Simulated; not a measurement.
The system is Cu2IBr.

```
CELL_PARAMETERS angstrom
1.96853 1.13653 6.38762
-1.96853 1.13653 6.38762
0.00000 -2.27306 6.38762
ATOMIC_POSITIONS crystal
I 0.00000 0.00000 0.00000
Br 0.50000 0.50000 0.50000
Cu 0.24903 0.24903 0.24903
Cu 0.75097 0.75097 0.75097
```

The cell comes from a database or a generator and needn't be the stable form of this composition.

Base run:

```yaml
Program: an electronic-structure code
Functional: LDA
Potentials_or_basis: built-in PAW
Cutoff: "420 eV (not typed: the program's choice for these potentials)"
k_mesh: 8 × 8 × 8
Occupations: fermi-dirac, width 0.05 eV
Spin: no spin polarisation
```

Its results: band gap on the k mesh none (metal or under the smearing width); pressure -5.6 GPa; largest force 0.006 eV/Å.

Q: The run is repeated on the same cell with these changes: hubbard terms from none to Cu d U = 5 eV; hubbard projectors from none to ortho-atomic (the default). What comes out?

A: Band gap on the k mesh 0.48 eV, indirect (least direct gap 0.63 eV); pressure -4.4 GPa; largest force 0.042 eV/Å.

The U term pushes filled and empty states of the shell apart.

Caveats: spin-orbit coupling is left out, which moves the levels of the heavy elements; the PAW data sets come from PBE, with cores solved anew for the run's functional, which leaves a small shift of forces and pressure; the run has no spin polarisation (some runs); semilocal functionals often make such compounds metallic where correlation or magnetic order opens a gap, which also shifts bond lengths (some runs).

Wall times with 4 atoms in the input: LDA+U band structure, 19 s; LDA band structure, 21 s. They ran on 2 threads of Arm Neoverse V1. Launch command: `dft run input.yaml --threads 2 --pin off --max-ram 5632MiB --backend cpu --events-out ev --progress --plain --runs-dir out`. The times give a sense of scale, and aren't a controlled comparison. The hosts were shared, and the program was a development build.
